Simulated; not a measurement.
**CdTe: a line through a two-coordinate scan**

Aim: follow the energy of CdTe (P6_3mc, No. 186; 4 atoms in the cell) along one coordinate, shift of Cd1 along [0 0 1], with the other held at c/a of the conventional cell at fixed volume = 1.968.

Method: DFT PBE, scalar-relativistic, plane waves, PAW.

3 further runs of the same task are left out: 3 set aside as unsound or not needed.

**1. The system as given**

It takes space group P6_3mc (No. 186, hexagonal). The conventional cell has a = 4.676 Å, b = 4.676 Å, c = 7.669 Å, α = 90.00°, β = 90.00°, γ = 120.00°. Cd (site symmetry 3m) has 4 Te at 2.87 Å as nearest neighbours. Te (site symmetry 3m) has 4 Cd at 2.87 Å as nearest neighbours.

Structure file:

```
Cd Te
1.0
     4.67591    0.00000    0.00000
    -2.33795    4.04945    0.00000
     0.00000    0.00000    7.66854
Cd Te
2 2
Direct
  0.33333 0.66667 0.00025
  0.66667 0.33333 0.50025
  0.33333 0.66667 0.37475
  0.66667 0.33333 0.87475
```

It goes back to an entry of the Materials Project, which need not be the stable form.

This cell was relaxed beforehand with the same method: volume 36.30 Å³/atom, gap on the mesh 0.61 eV.

**2. Plan of the line**

Atoms count from 1 in the order of the input.

The energy is mapped over a free internal coordinate and the cell.

The axes are (1) shift of Cd1 along [0 0 1], its symmetry partners moved as symmetry demands (measured in the relaxed cell): 5 values from −0.250 Å; (2) c/a of the conventional cell at fixed volume: 5 values from 1.312 to 1.968.

Nothing else is relaxed (all other coordinates fixed). Energies count from the relaxed crystal. Points are written as (first, second).

**3. The run at (−0.250 Å, 1.968)**

Contents of input.yaml:

```yaml
crystal:
  lattice:
    - [4.4002059984, 0.0, 0.0]
    - [-2.2001029992, 3.8106901765, 0.0]
    - [0.0, 0.0, 8.6596054048]
  atoms:
    - { symbol: Cd, position: [0.3333333333, 0.6666666667, -0.0323556944] }
    - { symbol: Cd, position: [0.6666666667, 0.3333333333, 0.4676443056] }
    - { symbol: Te, position: [0.3333333333, 0.6666666667, 0.3747549535] }
    - { symbol: Te, position: [0.6666666667, 0.3333333333, 0.8747549535] }
basis:
  ecutwfc: 420
kpoints:
  mp_grid: { grid: [9, 9, 4] }
hamiltonian:
  xc: pbe
  pseudopotentials: { kind: paw, paw: { folder: soft_1 } }
scf:
  occupations: { method: gaussian, width: 0.05 }
output:
  forces: true
  stress: true
  eigenvalues: true
```

On the command line:

```
$ dft run input.yaml --threads 1 --pin off --max-ram 2048MiB --backend cpu --events-out ev --progress --plain --runs-dir out
```

Output, shortened:

```text
Warning: RAYON_NUM_THREADS=1 ignored (pool sized by the plan → 1); use --threads N
[...]
Pseudopotentials: kind: paw
Pseudopotential: Cd, paw, valence charge 20, recommended cutoff 420 eV (normal), <dir>
Pseudopotential: Te, paw, valence charge 16, recommended cutoff 420 eV (normal), <dir>
Functional definition: PBE
[...]
Crystal: 4 atoms, lattice volume = 145.203 Å³
Basis set: ecut = 420 eV, 2879 PW (Γ), exchange–correlation on 60×60×120 points (8 copies of the dense FFT grid, shifted against one another)
Bands: 44, of which v1, the nominal top of the filled ones, is band 36 counted from 1 (35 counted from 0)
Symmetry: 12 space group operations
Space group: P63mc (ITA 186), of the structure as read, at distance tolerance 5.3e-5 Å
k-points: 36 of 324 (time reversal used)
[...]
SCF iter   1: F=—  HF=-30470.171085 eV  |F-HF|=—  |Δ(HF+E_count)|=         —  Δρ=2.05e-2  dr2=4.57e-1  ethr=3.10e-3  ⟨swp⟩=8.9  Hψ=7042  notcnv=0  defer=10
[...]
SCF iter   8: F=-30470.113501 eV  HF=-30470.113501 eV  |F-HF|=1.91e-7  |Δ(HF+E_count)|=   4.46e-6  Δρ=4.97e-6  dr2=4.72e-8  ethr=1.39e-10  ⟨swp⟩=11.2  Hψ=8311  notcnv=0
[...]
SCF converged after 8 iterations
Free energy (F): -30470.113501 eV
[...]
E sigma→0 (E₀):  -30470.113501 eV
Fermi energy:    7.250303 eV
[...]
--- Forces (eV/Å), atoms counted from 1 ---
  atom   1  Cd     0.00000000     0.00000000     0.82543285
  atom   2  Cd    -0.00000000    -0.00000000     0.82543285
  atom   3  Te    -0.00000000     0.00000000    -0.82541365
  atom   4  Te    -0.00000000    -0.00000000    -0.82541365
[...]
--- Stress (GPa, compression-positive) ---
        8.426055      -0.000000      -0.000000
       -0.000000       8.426055       0.000000
       -0.000000       0.000000      -1.603059
  P = ⅓ Tr σ = 5.0830 GPa (50.830 kbar)
--- Band table (eV; the first three rows and the last of 36) ---
[...]
```

Wall time 38 s (1 thread of Arm Neoverse N1, shared host); peak memory 0.43 GiB.

Energy on the map's scale: 221 meV/atom.

**4. The run at (−0.125 Å, 1.968)**

input.yaml: that of step 3 with these lines changed.

```diff
@@ -6,4 +6,4 @@
   atoms:
-    - { symbol: Cd, position: [0.3333333333, 0.6666666667, -0.0323556944] }
-    - { symbol: Cd, position: [0.6666666667, 0.3333333333, 0.4676443056] }
+    - { symbol: Cd, position: [0.3333333333, 0.6666666667, -0.0160553239] }
+    - { symbol: Cd, position: [0.6666666667, 0.3333333333, 0.4839446761] }
     - { symbol: Te, position: [0.3333333333, 0.6666666667, 0.3747549535] }
```

On the command line:

```
$ dft run input.yaml --threads 1 --pin off --max-ram 2048MiB --backend cpu --events-out ev --progress --plain --runs-dir out
```

Output, shortened:

```text
Warning: RAYON_NUM_THREADS=1 ignored (pool sized by the plan → 1); use --threads N
[...]
Pseudopotentials: kind: paw
Pseudopotential: Cd, paw, valence charge 20, recommended cutoff 420 eV (normal), <dir>
Pseudopotential: Te, paw, valence charge 16, recommended cutoff 420 eV (normal), <dir>
Functional definition: PBE
[...]
Crystal: 4 atoms, lattice volume = 145.203 Å³
Basis set: ecut = 420 eV, 2879 PW (Γ), exchange–correlation on 60×60×120 points (8 copies of the dense FFT grid, shifted against one another)
Bands: 44, of which v1, the nominal top of the filled ones, is band 36 counted from 1 (35 counted from 0)
Symmetry: 12 space group operations
Space group: P63mc (ITA 186), of the structure as read, at distance tolerance 5.3e-5 Å
k-points: 36 of 324 (time reversal used)
[...]
SCF iter   1: F=—  HF=-30470.397351 eV  |F-HF|=—  |Δ(HF+E_count)|=         —  Δρ=2.08e-2  dr2=4.81e-1  ethr=3.10e-3  ⟨swp⟩=8.8  Hψ=6952  notcnv=0  defer=9
[...]
SCF iter   8: F=-30470.325272 eV  HF=-30470.325272 eV  |F-HF|=1.77e-7  |Δ(HF+E_count)|=   4.52e-6  Δρ=4.76e-6  dr2=4.17e-8  ethr=1.39e-10  ⟨swp⟩=11.2  Hψ=8316  notcnv=0
[...]
SCF converged after 8 iterations
Free energy (F): -30470.325272 eV
[...]
E sigma→0 (E₀):  -30470.325272 eV
Fermi energy:    7.162370 eV
[...]
--- Forces (eV/Å), atoms counted from 1 ---
  atom   1  Cd     0.00000000     0.00000000     0.66437110
  atom   2  Cd    -0.00000000    -0.00000000     0.66437110
  atom   3  Te     0.00000000     0.00000000    -0.66435033
  atom   4  Te     0.00000000    -0.00000000    -0.66435033
[...]
--- Stress (GPa, compression-positive) ---
        6.440787      -0.000000      -0.000000
       -0.000000       6.440787       0.000000
       -0.000000       0.000000      -2.652127
  P = ⅓ Tr σ = 3.4098 GPa (34.098 kbar)
--- Band table (eV; the first three rows and the last of 36) ---
[...]
```

It took 41 s on 1 thread of Arm Neoverse N1, shared host; peak memory 0.44 GiB.

Energy on the map's scale: 169 meV/atom.

**5. Grid point (0.000 Å, 1.968)**

input.yaml: that of step 4 with these lines changed.

```diff
@@ -6,4 +6,4 @@
   atoms:
-    - { symbol: Cd, position: [0.3333333333, 0.6666666667, -0.0160553239] }
-    - { symbol: Cd, position: [0.6666666667, 0.3333333333, 0.4839446761] }
+    - { symbol: Cd, position: [0.3333333333, 0.6666666667, 0.0002450465] }
+    - { symbol: Cd, position: [0.6666666667, 0.3333333333, 0.5002450465] }
     - { symbol: Te, position: [0.3333333333, 0.6666666667, 0.3747549535] }
```

On the command line:

```
$ dft run input.yaml --threads 1 --pin off --max-ram 2048MiB --backend cpu --events-out ev --progress --plain --runs-dir out
```

Output, shortened:

```text
Warning: RAYON_NUM_THREADS=1 ignored (pool sized by the plan → 1); use --threads N
[...]
Pseudopotentials: kind: paw
Pseudopotential: Cd, paw, valence charge 20, recommended cutoff 420 eV (normal), <dir>
Pseudopotential: Te, paw, valence charge 16, recommended cutoff 420 eV (normal), <dir>
Functional definition: PBE
[...]
Crystal: 4 atoms, lattice volume = 145.203 Å³
Basis set: ecut = 420 eV, 2879 PW (Γ), exchange–correlation on 60×60×120 points (8 copies of the dense FFT grid, shifted against one another)
Bands: 44, of which v1, the nominal top of the filled ones, is band 36 counted from 1 (35 counted from 0)
Symmetry: 12 space group operations
Space group: P63mc (ITA 186), of the structure as read, at distance tolerance 5.3e-5 Å
k-points: 36 of 324 (time reversal used)
[...]
SCF iter   1: F=—  HF=-30470.567433 eV  |F-HF|=—  |Δ(HF+E_count)|=         —  Δρ=2.11e-2  dr2=5.02e-1  ethr=3.10e-3  ⟨swp⟩=8.7  Hψ=6898  notcnv=0  defer=16
[...]
SCF iter   8: F=-30470.483260 eV  HF=-30470.483260 eV  |F-HF|=1.54e-7  |Δ(HF+E_count)|=   4.35e-6  Δρ=4.49e-6  dr2=3.57e-8  ethr=1.39e-10  ⟨swp⟩=11.2  Hψ=8324  notcnv=0
[...]
SCF converged after 8 iterations
Free energy (F): -30470.483260 eV
[...]
E sigma→0 (E₀):  -30470.483260 eV
Fermi energy:    7.057505 eV
[...]
--- Forces (eV/Å), atoms counted from 1 ---
  atom   1  Cd    -0.00000000     0.00000000     0.44587672
  atom   2  Cd    -0.00000000    -0.00000000     0.44587672
  atom   3  Te     0.00000000     0.00000000    -0.44585458
  atom   4  Te     0.00000000    -0.00000000    -0.44585458
[...]
--- Stress (GPa, compression-positive) ---
        4.636453      -0.000000      -0.000000
        0.000000       4.636453       0.000000
       -0.000000       0.000000      -3.839829
  P = ⅓ Tr σ = 1.8110 GPa (18.110 kbar)
--- Band table (eV; the first three rows and the last of 36) ---
[...]
```

Wall time 41 s (1 thread of Arm Neoverse N1, shared host); peak memory 0.44 GiB.

That is 129 meV/atom from the zero.

(Part 1 of 2 ends here.)
